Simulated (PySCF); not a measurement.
**Ways to converge the SCF of SnI**

Do solver options change the result for SnI, or only the number of cycles?

Program: PySCF 2.14.0. Level of theory: method and basis as typed in the scripts. These are calculated values, not measurements.

3 further runs of the same task are left out: 2 for a known fault of the program, 1 that didn't finish.

## 1. Starting geometry

SnI: 2 atoms, charge 0, spin multiplicity 2.

Bond lengths: Sn1–I2 3.059 Å.

## 2. Base script

Contents of input.py:

```python
from pyscf import gto, scf

mol = gto.M(
    atom='Sn 0 0 0; I 0 0 3.059',
    basis='sbkjc',
    ecp={'Sn': 'sbkjc', 'I': 'sbkjc'},
    charge=0,
    spin=1,
    verbose=4,
)
mf = scf.UHF(mol)
mf.kernel()
mf.dip_moment()
print('orbital energies (hartree):', [e[max(0, n-3):n+3].round(4) for e, n in zip(mf.mo_energy, mol.nelec)])
```

Command:

```console
$ OMP_NUM_THREADS=1 python input.py
```

Its log is not repeated here.

It gives: E(SCF) = -14.527512 Eh, 11 cycles, ⟨S²⟩ = 0.760, μ = 5.97 D.

The bond length is a typed value, not an optimised one.

## 3. Damping 0.8

Run 1 changes damping: none → 0.8.

input.py, as its differences from that of step 2:

```diff
@@ -11,2 +11,4 @@
 mf = scf.UHF(mol)
+mf.damp = 0.8
+mf.diis_start_cycle = 8
 mf.kernel()
```

Command:

```console
$ OMP_NUM_THREADS=1 python input.py
```

Output:

```text
PySCF version 2.14.0

[INPUT] verbose = 4
[INPUT] num. atoms = 2
[INPUT] num. electrons = 11
[INPUT] charge = 0
[INPUT] spin (= nelec alpha-beta = 2S) = 1
[INPUT] symmetry False subgroup None
[INPUT] Mole.unit = angstrom
[INPUT] Symbol           X                Y                Z      unit          X                Y                Z       unit  Magmom
[INPUT]  1 Sn     0.000000000000   0.000000000000   0.000000000000 AA    0.000000000000   0.000000000000   0.000000000000 Bohr   0.0
[INPUT]  2 I      0.000000000000   0.000000000000   3.059000000000 AA    0.000000000000   0.000000000000   5.780672215045 Bohr   0.0

nuclear repulsion = 4.84372733107551
number of shells = 8
number of NR pGTOs = 40
number of NR cGTOs = 16
basis = sbkjc
ecp = {'Sn': 'sbkjc', 'I': 'sbkjc'}

******** <class 'pyscf.scf.uhf.UHF'> ********
method = UHF
initial guess = minao
damping factor = 0.8
level_shift factor = 0
DIIS = <class 'pyscf.scf.diis.CDIIS'>
diis_start_cycle = 8
diis_space = 8
diis_damp = 0
SCF conv_tol = 1e-09
SCF conv_tol_grad = None
SCF max_cycles = 50
direct_scf = True
direct_scf_tol = 1e-13
number electrons alpha = 6  beta = 5
Set gradient conv threshold to 3.16228e-05
init E= -13.8968318000495

[... the frontier-level lines of each cycle are left out ...]

cycle= 1 E= -14.4929990161438  delta_E= -0.596  |g|= 0.131  |ddm|=  1.6
cycle= 2 E= -14.5076562925895  delta_E= -0.0147  |g|= 0.0984  |ddm|= 0.119
cycle= 3 E= -14.5158105736302  delta_E= -0.00815  |g|= 0.0741  |ddm|= 0.0861
cycle= 4 E= -14.5203768126863  delta_E= -0.00457  |g|= 0.0562  |ddm|= 0.0639
cycle= 5 E= -14.5229813564906  delta_E= -0.0026  |g|= 0.0432  |ddm|= 0.0484
cycle= 6 E= -14.5245104634084  delta_E= -0.00153  |g|= 0.0338  |ddm|= 0.0374
cycle= 7 E= -14.5254408874186  delta_E= -0.00093  |g|= 0.027  |ddm|= 0.0295
cycle= 8 E= -14.5271185537496  delta_E= -0.00168  |g|= 0.0105  |ddm|= 0.11
cycle= 9 E= -14.5273736353031  delta_E= -0.000255  |g|= 0.00462  |ddm|= 0.0378
cycle= 10 E= -14.5274414885368  delta_E= -6.79e-05  |g|= 0.00261  |ddm|= 0.0183
cycle= 11 E= -14.5274786321498  delta_E= -3.71e-05  |g|= 0.00146  |ddm|= 0.0155
cycle= 12 E= -14.5275014423461  delta_E= -2.28e-05  |g|= 0.000809  |ddm|= 0.014
cycle= 13 E= -14.5275106691545  delta_E= -9.23e-06  |g|= 0.000315  |ddm|= 0.0125
cycle= 14 E= -14.5275117332522  delta_E= -1.06e-06  |g|= 6.54e-05  |ddm|= 0.00498
cycle= 15 E= -14.5275117568712  delta_E= -2.36e-08  |g|= 1.25e-05  |ddm|= 0.000703
cycle= 16 E= -14.5275117576441  delta_E= -7.73e-10  |g|= 4.72e-06  |ddm|= 7.11e-05
Extra cycle  E= -14.5275117577353  delta_E= -9.13e-11  |g|= 2.79e-06  |ddm|= 1.45e-05
converged SCF energy = -14.5275117577353  <S^2> = 0.76003408  2S+1 = 2.010009
Dipole moment(X, Y, Z, Debye):  0.00000,  0.00000, -5.97460
orbital energies (hartree): [array([-3.499e-01, -3.431e-01, -2.917e-01, -5.140e-02,  1.000e-04,
        1.874e-01]), array([-0.3501, -0.3464, -0.3429, -0.0322,  0.0006,  0.0178])]
```

Wall time 0.63 s (1 thread of Intel Xeon Platinum 8375C at 2.90GHz, shared host).

Result: E(SCF) = -14.527512 Eh (no change), 16 cycles, ⟨S²⟩ = 0.760, μ = 5.97 D.

The script also starts DIIS later, which adds to the count of cycles.

## 4. DIIS space 4

Run 2 changes DIIS space: default → 4.

input.py, as its differences from that of step 2:

```diff
@@ -11,2 +11,3 @@
 mf = scf.UHF(mol)
+mf.diis_space = 4
 mf.kernel()
```

Command:

```console
$ OMP_NUM_THREADS=1 python input.py
```

Output:

```text
[... 23 set-up lines left out, the same as in an earlier log ...]
damping factor = 0
[... 2 set-up lines left out, the same as in an earlier log ...]
diis_start_cycle = 1
diis_space = 4
[... 8 set-up lines left out, the same as in an earlier log ...]
init E= -13.8968318000495

[... the frontier-level lines of each cycle are left out ...]

cycle= 1 E= -14.4929990161438  delta_E= -0.596  |g|= 0.131  |ddm|=  1.6
cycle= 2 E= -14.5236527079704  delta_E= -0.0307  |g|= 0.0481  |ddm|= 0.469
cycle= 3 E= -14.5268626391062  delta_E= -0.00321  |g|= 0.0125  |ddm|= 0.112
cycle= 4 E= -14.5274116540229  delta_E= -0.000549  |g|= 0.00334  |ddm|= 0.0808
cycle= 5 E= -14.527462090301  delta_E= -5.04e-05  |g|= 0.00186  |ddm|= 0.0168
cycle= 6 E= -14.5274853692868  delta_E= -2.33e-05  |g|= 0.00128  |ddm|= 0.0101
cycle= 7 E= -14.5275031377008  delta_E= -1.78e-05  |g|= 0.000735  |ddm|= 0.0123
cycle= 8 E= -14.5275100165369  delta_E= -6.88e-06  |g|= 0.000386  |ddm|= 0.00939
cycle= 9 E= -14.5275115860758  delta_E= -1.57e-06  |g|= 0.000151  |ddm|= 0.00519
cycle= 10 E= -14.5275117485928  delta_E= -1.63e-07  |g|= 4.05e-05  |ddm|= 0.0018
cycle= 11 E= -14.5275117562954  delta_E= -7.7e-09  |g|= 1.55e-05  |ddm|= 0.000286
cycle= 12 E= -14.5275117575043  delta_E= -1.21e-09  |g|= 5.29e-06  |ddm|= 0.000102
cycle= 13 E= -14.5275117576242  delta_E= -1.2e-10  |g|= 3.42e-06  |ddm|= 1.93e-05
Extra cycle  E= -14.5275117576756  delta_E= -5.14e-11  |g|= 2.74e-06  |ddm|= 1.11e-05
converged SCF energy = -14.5275117576756  <S^2> = 0.76002297  2S+1 = 2.009998
Dipole moment(X, Y, Z, Debye):  0.00000,  0.00000, -5.97465
orbital energies (hartree): [array([-3.499e-01, -3.431e-01, -2.917e-01, -5.140e-02,  1.000e-04,
        1.874e-01]), array([-0.3501, -0.3464, -0.3429, -0.0322,  0.0006,  0.0177])]
```

Wall time 0.61 s (1 thread of Intel Xeon Platinum 8375C at 2.90GHz, shared host).

This run: E(SCF) = -14.527512 Eh (no change), 13 cycles, ⟨S²⟩ = 0.760, μ = 5.97 D.

## 5. Smearing width 0.2 hartree

Run 3 changes smearing width: none → 0.2 hartree.

input.py, as its differences from that of step 2:

```diff
@@ -11,2 +11,3 @@
 mf = scf.UHF(mol)
+mf = scf.addons.smearing_(mf, sigma=0.2, method='fermi')
 mf.kernel()
```

Command:

```console
$ OMP_NUM_THREADS=1 python input.py
```

Output:

```text
[... 20 set-up lines left out, the same as in an earlier log ...]
******** <class 'pyscf.scf.smearing.SmearingUHF'> ********
method = SmearingUHF
[... 14 set-up lines left out, the same as in an earlier log ...]
init E= -13.8968318000495
    sigma = 0.2  Optimized mu = -0.116183855826  entropy = 12.9328670789
    Total E(T) = -13.1090270670645  Free energy = -15.6956004828506  E0 = -14.4023137749576
cycle= 1 E= -13.1090270670645  delta_E= 0.788  |g|= 0.279  |ddm|= 2.01
    sigma = 0.2  Optimized mu = -0.259831797019  entropy = 11.5259278938
    Total E(T) = -13.3971826103171  Free energy = -15.702368189072  E0 = -14.5497753996946
cycle= 2 E= -13.3971826103171  delta_E= -0.288  |g|= 0.322  |ddm|= 0.81
    sigma = 0.2  Optimized mu = -0.237427632752  entropy = 12.221596491
    Total E(T) = -13.3240323305395  Free energy = -15.7683516287338  E0 = -14.5461919796367
cycle= 3 E= -13.3240323305395  delta_E= 0.0732  |g|= 0.0282  |ddm|= 0.42
    sigma = 0.2  Optimized mu = -0.230363415706  entropy = 12.2015970001
    Total E(T) = -13.3286551952252  Free energy = -15.7689745952523  E0 = -14.5488148952387
cycle= 4 E= -13.3286551952252  delta_E= -0.00462  |g|= 0.00465  |ddm|= 0.0425
    sigma = 0.2  Optimized mu = -0.230157334302  entropy = 12.2114160692
    Total E(T) = -13.3267119921263  Free energy = -15.768995205963  E0 = -14.5478535990446
cycle= 5 E= -13.3267119921263  delta_E= 0.00194  |g|= 0.000219  |ddm|= 0.00833
    sigma = 0.2  Optimized mu = -0.230208065178  entropy = 12.2114607901
    Total E(T) = -13.32670308768  Free energy = -15.7689952457013  E0 = -14.5478491666907
cycle= 6 E= -13.32670308768  delta_E= 8.9e-06  |g|= 4.91e-05  |ddm|= 0.000316
    sigma = 0.2  Optimized mu = -0.230206972908  entropy = 12.2114494031
    Total E(T) = -13.3267053668514  Free energy = -15.7689952474655  E0 = -14.5478503071584
cycle= 7 E= -13.3267053668514  delta_E= -2.28e-06  |g|= 7.77e-07  |ddm|= 6.57e-05
    sigma = 0.2  Optimized mu = -0.230207205912  entropy = 12.211451336
    Total E(T) = -13.3267049802631  Free energy = -15.7689952474668  E0 = -14.5478501138649
cycle= 8 E= -13.3267049802631  delta_E= 3.87e-07  |g|= 3.16e-07  |ddm|= 2.33e-06
    sigma = 0.2  Optimized mu = -0.230207196846  entropy = 12.2114505213
    Total E(T) = -13.3267051432149  Free energy = -15.7689952474669  E0 = -14.5478501953409
cycle= 9 E= -13.3267051432149  delta_E= -1.63e-07  |g|= 9.1e-08  |ddm|= 6.32e-07
    sigma = 0.2  Optimized mu = -0.230207197871  entropy = 12.2114505644
    Total E(T) = -13.3267051345796  Free energy = -15.7689952474669  E0 = -14.5478501910232
cycle= 10 E= -13.3267051345796  delta_E= 8.64e-09  |g|= 4.19e-08  |ddm|= 7.23e-08
    sigma = 0.2  Optimized mu = -0.230207196707  entropy = 12.2114505811
    Total E(T) = -13.3267051312394  Free energy = -15.7689952474669  E0 = -14.5478501893532
cycle= 11 E= -13.3267051312394  delta_E= 3.34e-09  |g|= 2.28e-08  |ddm|= 2.81e-08
    sigma = 0.2  Optimized mu = -0.230207196094  entropy = 12.211450594
    Total E(T) = -13.3267051286691  Free energy = -15.7689952474669  E0 = -14.547850188068
cycle= 12 E= -13.3267051286691  delta_E= 2.57e-09  |g|= 2.45e-08  |ddm|= 5.81e-09
    sigma = 0.2  Optimized mu = -0.230207195716  entropy = 12.2114505945
    Total E(T) = -13.32670512857  Free energy = -15.7689952474669  E0 = -14.5478501880184
cycle= 13 E= -13.32670512857  delta_E= 9.91e-11  |g|= 1.79e-08  |ddm|= 1.02e-08
    sigma = 0.2  Optimized mu = -0.230207195321  entropy = 12.2114506388
    Total E(T) = -13.3267051196995  Free energy = -15.7689952474669  E0 = -14.5478501835832
Extra cycle  E= -13.3267051196995  delta_E= 8.87e-09  |g|= 1.8e-08  |ddm|= 5.03e-08
converged SCF energy = -13.3267051196995  <S^2> = -1.0658141e-14  2S+1 = 1
Dipole moment(X, Y, Z, Debye):  0.00000,  0.00000,  4.94955
orbital energies (hartree): [array([-0.4227, -0.3949, -0.1033, -0.1033, -0.0597,  0.1818]), array([-0.4227, -0.4227, -0.3949, -0.1033, -0.1033, -0.0597])]
```

It took 0.66 s on 1 thread of Intel Xeon Platinum 8375C at 2.90GHz, shared host.

The smearing width (0.2 hartree) was meant as a poor choice, so the numbers below may not describe SnI as the base run means it. This run: E(SCF) = -13.326705 Eh, 13 cycles, ⟨S²⟩ = 0.000, μ = 4.95 D (reversed against the base).

Smearing with one chemical potential does not keep the typed spin. The energy is that at the smeared occupations, without the entropy term. Smearing with one chemical potential need not keep the typed spin, and ⟨S²⟩ has no meaning at fractional occupations. Both spins end with the same levels: the smearing has lost the typed open shell.

## 6. DIIS space off

Run 4 changes DIIS space: default → off.

input.py, as its differences from that of step 2:

```diff
@@ -11,2 +11,3 @@
 mf = scf.UHF(mol)
+mf.diis = False
 mf.kernel()
```

Command:

```console
$ OMP_NUM_THREADS=1 python input.py
```

Output, cut to the lines that bear on the results:

```text
[... 25 set-up lines left out, the same as in an earlier log ...]
DIIS disabled
[... 7 set-up lines left out, the same as in an earlier log ...]
init E= -13.8968318000495

[... the frontier-level lines of each cycle are left out ...]

cycle= 1 E= -14.4929990161438  delta_E= -0.596  |g|= 0.131  |ddm|=  1.6
cycle= 2 E= -14.5236527079704  delta_E= -0.0307  |g|= 0.0481  |ddm|= 0.469
cycle= 3 E= -14.5268698052307  delta_E= -0.00322  |g|= 0.0161  |ddm|= 0.142
cycle= 4 E= -14.5273381268182  delta_E= -0.000468  |g|= 0.00609  |ddm|= 0.057
cycle= 5 E= -14.5274319377976  delta_E= -9.38e-05  |g|= 0.00307  |ddm|= 0.0208
cycle= 6 E= -14.5274628522516  delta_E= -3.09e-05  |g|= 0.00198  |ddm|= 0.0108
cycle= 7 E= -14.5274782779085  delta_E= -1.54e-05  |g|= 0.00151  |ddm|= 0.00637
cycle= 8 E= -14.5274879300664  delta_E= -9.65e-06  |g|= 0.00123  |ddm|= 0.00482
cycle= 9 E= -14.5274945517312  delta_E= -6.62e-06  |g|= 0.00103  |ddm|= 0.00394
cycle= 10 E= -14.5274992613292  delta_E= -4.71e-06  |g|= 0.00087  |ddm|= 0.00334
[... 17 lines of further cycles left out ...]
cycle= 28 E= -14.5275117153217  delta_E= -1.58e-08  |g|= 5.04e-05  |ddm|= 0.000198
cycle= 29 E= -14.5275117268219  delta_E= -1.15e-08  |g|= 4.3e-05  |ddm|= 0.000169
cycle= 30 E= -14.5275117352082  delta_E= -8.39e-09  |g|= 3.67e-05  |ddm|= 0.000144
cycle= 31 E= -14.5275117413238  delta_E= -6.12e-09  |g|= 3.14e-05  |ddm|= 0.000123
cycle= 32 E= -14.5275117457834  delta_E= -4.46e-09  |g|= 2.68e-05  |ddm|= 0.000105
cycle= 33 E= -14.5275117490354  delta_E= -3.25e-09  |g|= 2.29e-05  |ddm|= 8.97e-05
cycle= 34 E= -14.5275117514068  delta_E= -2.37e-09  |g|= 1.95e-05  |ddm|= 7.66e-05
cycle= 35 E= -14.5275117531361  delta_E= -1.73e-09  |g|= 1.67e-05  |ddm|= 6.54e-05
cycle= 36 E= -14.5275117543971  delta_E= -1.26e-09  |g|= 1.42e-05  |ddm|= 5.59e-05
cycle= 37 E= -14.5275117553166  delta_E= -9.2e-10  |g|= 1.22e-05  |ddm|= 4.77e-05
Extra cycle  E= -14.5275117559871  delta_E= -6.71e-10  |g|= 1.04e-05  |ddm|= 4.07e-05
converged SCF energy = -14.5275117559871  <S^2> = 0.75999023  2S+1 = 2.0099654
Dipole moment(X, Y, Z, Debye):  0.00000, -0.00000, -5.97485
orbital energies (hartree): [array([-3.499e-01, -3.431e-01, -2.917e-01, -5.140e-02,  1.000e-04,
        1.874e-01]), array([-0.3501, -0.3464, -0.3429, -0.0322,  0.0005,  0.0177])]
```

Wall time 0.65 s (1 thread of Intel Xeon Platinum 8375C at 2.90GHz, shared host).

Result: E(SCF) = -14.527512 Eh (no change), 37 cycles, ⟨S²⟩ = 0.760, μ = 5.97 D.

## 7. Initial guess sap

Run 5 changes initial guess: minao → sap.

input.py, as its differences from that of step 2:

```diff
@@ -11,2 +11,3 @@
 mf = scf.UHF(mol)
+mf.init_guess = 'sap'
 mf.kernel()
```

Command:

```console
$ OMP_NUM_THREADS=1 python input.py
```

Output:

```text
[... 22 set-up lines left out, the same as in an earlier log ...]
initial guess = sap
[... 13 set-up lines left out, the same as in an earlier log ...]
Initial guess from superposition of atomic potentials (doi:10.1021/acs.jctc.8b01089)
This is the Gaussian fit version as described in doi:10.1063/5.0004046.
Found SAP basis sapgrasplarge
[... 1 set-up line left out, the same as in an earlier log ...]
WARN: SAP basis coefficients must be equal or closeto total electronic charge: -103.0 !≃ 11
Check fails with value 92.0
[... 1 set-up line left out, the same as in an earlier log ...]
[... the frontier-level lines of each cycle are left out ...]
[... 1 set-up line left out, the same as in an earlier log ...]
init E= -5.05394551147418

cycle= 1 E= -13.2245008338146  delta_E= -8.17  |g|= 0.767  |ddm|= 10.7
cycle= 2 E= -11.6143694439421  delta_E= 1.61  |g|= 0.872  |ddm|= 4.16
cycle= 3 E= -14.3439298836568  delta_E= -2.73  |g|= 0.337  |ddm|= 2.49
cycle= 4 E= -14.4826407434016  delta_E= -0.139  |g|= 0.155  |ddm|= 0.603
cycle= 5 E= -14.523695871728  delta_E= -0.0411  |g|= 0.0419  |ddm|= 0.362
cycle= 6 E= -14.5273099900207  delta_E= -0.00361  |g|= 0.00521  |ddm|= 0.127
cycle= 7 E= -14.5274237208898  delta_E= -0.000114  |g|= 0.00272  |ddm|= 0.0197
cycle= 8 E= -14.5274786931566  delta_E= -5.5e-05  |g|= 0.00143  |ddm|= 0.0191
cycle= 9 E= -14.5275042431  delta_E= -2.55e-05  |g|= 0.000721  |ddm|= 0.0171
cycle= 10 E= -14.5275109299927  delta_E= -6.69e-06  |g|= 0.000294  |ddm|= 0.0105
cycle= 11 E= -14.5275117384163  delta_E= -8.08e-07  |g|= 6.19e-05  |ddm|= 0.00441
cycle= 12 E= -14.5275117564823  delta_E= -1.81e-08  |g|= 1.49e-05  |ddm|= 0.000472
cycle= 13 E= -14.5275117576923  delta_E= -1.21e-09  |g|= 4.07e-06  |ddm|= 0.000123
cycle= 14 E= -14.5275117577802  delta_E= -8.79e-11  |g|= 1.36e-06  |ddm|= 2.08e-05
Extra cycle  E= -14.5275117577881  delta_E= -7.94e-12  |g|= 7.74e-07  |ddm|= 4.26e-06
converged SCF energy = -14.5275117577881  <S^2> = 0.76003427  2S+1 = 2.0100092
Dipole moment(X, Y, Z, Debye): -0.00000,  0.00000, -5.97457
orbital energies (hartree): [array([-3.499e-01, -3.431e-01, -2.917e-01, -5.140e-02,  1.000e-04,
        1.874e-01]), array([-0.3501, -0.3464, -0.3429, -0.0322,  0.0006,  0.0178])]
```

It took 0.64 s on 1 thread of Intel Xeon Platinum 8375C at 2.90GHz, shared host.

Outcome: E(SCF) = -14.527512 Eh (no change), 14 cycles, ⟨S²⟩ = 0.760, μ = 5.97 D.

## 8. Initial guess chk

Run 6 changes initial guess: minao → chk.

input.py, as its differences from that of step 2:

```diff
@@ -11,2 +11,3 @@
 mf = scf.UHF(mol)
+mf.init_guess = 'chk'
 mf.kernel()
```

Command:

```console
$ OMP_NUM_THREADS=1 python input.py
```

Output:

```text
[... 22 set-up lines left out, the same as in an earlier log ...]
initial guess = chk
[... 14 set-up lines left out, the same as in an earlier log ...]
init E= -13.8968318000495

[... the frontier-level lines of each cycle are left out ...]

cycle= 1 E= -14.4929990161438  delta_E= -0.596  |g|= 0.131  |ddm|=  1.6
cycle= 2 E= -14.5236527079704  delta_E= -0.0307  |g|= 0.0481  |ddm|= 0.469
cycle= 3 E= -14.5268626391062  delta_E= -0.00321  |g|= 0.0125  |ddm|= 0.112
cycle= 4 E= -14.5274116540229  delta_E= -0.000549  |g|= 0.00334  |ddm|= 0.0808
cycle= 5 E= -14.527462090301  delta_E= -5.04e-05  |g|= 0.00186  |ddm|= 0.0168
cycle= 6 E= -14.5274858902842  delta_E= -2.38e-05  |g|= 0.00127  |ddm|= 0.0104
cycle= 7 E= -14.527507122029  delta_E= -2.12e-05  |g|= 0.00058  |ddm|= 0.0166
cycle= 8 E= -14.5275115327172  delta_E= -4.41e-06  |g|= 0.000162  |ddm|= 0.0096
cycle= 9 E= -14.5275117541995  delta_E= -2.21e-07  |g|= 2.5e-05  |ddm|= 0.00232
cycle= 10 E= -14.5275117572957  delta_E= -3.1e-09  |g|= 8.75e-06  |ddm|= 0.000195
cycle= 11 E= -14.5275117577309  delta_E= -4.35e-10  |g|= 2.91e-06  |ddm|= 5.03e-05
Extra cycle  E= -14.5275117577687  delta_E= -3.78e-11  |g|= 1.78e-06  |ddm|= 9.2e-06
converged SCF energy = -14.5275117577687  <S^2> = 0.76003397  2S+1 = 2.0100089
Dipole moment(X, Y, Z, Debye): -0.00000,  0.00000, -5.97460
orbital energies (hartree): [array([-3.499e-01, -3.431e-01, -2.917e-01, -5.140e-02,  1.000e-04,
        1.874e-01]), array([-0.3501, -0.3464, -0.3429, -0.0322,  0.0006,  0.0178])]
```

Wall time 0.61 s (1 thread of Intel Xeon Platinum 8375C at 2.90GHz, shared host).

Result: E(SCF) = -14.527512 Eh (no change), 11 cycles, ⟨S²⟩ = 0.760, μ = 5.97 D.

## 9. Side by side

```
                                     run  E(SCF) (hartree)  from base (eV)  cycles  gap, α spin (eV)  SCF dipole (D)
                                    base        -14.527512               0      11              6.54            5.97
                             damping 0.8        -14.527512          0.0000      16              6.54            5.97
                            DIIS space 4        -14.527512          0.0000      13              6.54            5.97
smearing width 0.2 hartree (poor choice)        -13.326705  not comparable      13               n/a            4.95
                          DIIS space off        -14.527512          0.0000      37              6.54            5.97
                       initial guess sap        -14.527512          0.0000      14              6.54            5.97
                       initial guess chk        -14.527512          0.0000      11              6.54            5.97
```

Wall time on 1 thread of Intel Xeon Platinum 8375C at 2.90GHz, shared host, start-up included: base 0.65 s; damping 0.8 0.63 s; DIIS space 4 0.61 s; smearing width 0.2 hartree (poor choice) 0.66 s; DIIS space off 0.65 s; initial guess sap 0.64 s; initial guess chk 0.61 s.

Distance from each run's final energy (log10 hartree) by cycle:

```
                                     run  cycle 1  cycle 2  cycle 3  cycle 5  cycle 8  cycle 12
                                    base     -1.5     -2.4     -3.2     -4.3     -6.6      done
                             damping 0.8     -1.5     -1.7     -1.9     -2.3     -3.4      -5.0
                            DIIS space 4     -1.5     -2.4     -3.2     -4.3     -5.8      -9.8
smearing width 0.2 hartree (poor choice)     -0.7     -1.2     -2.6     -5.2     -6.9      -8.0
                          DIIS space off     -1.5     -2.4     -3.2     -4.1     -4.6      -5.2
                       initial guess sap      0.1      0.5     -0.7     -2.4     -4.5      -8.9
                       initial guess chk     -1.5     -2.4     -3.2     -4.3     -6.6      done
```

What this shows: The SCF energy stays the same, to the digits that matter, with damping 0.8 or DIIS space 4 or DIIS space off or initial guess sap or initial guess chk. PySCF falls back to minao for a guess that it doesn't know or can't read, so that run repeats the base. The base needs 11 cycles and the run with DIIS space off needs 37. Rows marked «poor choice» come from settings spoiled on purpose.
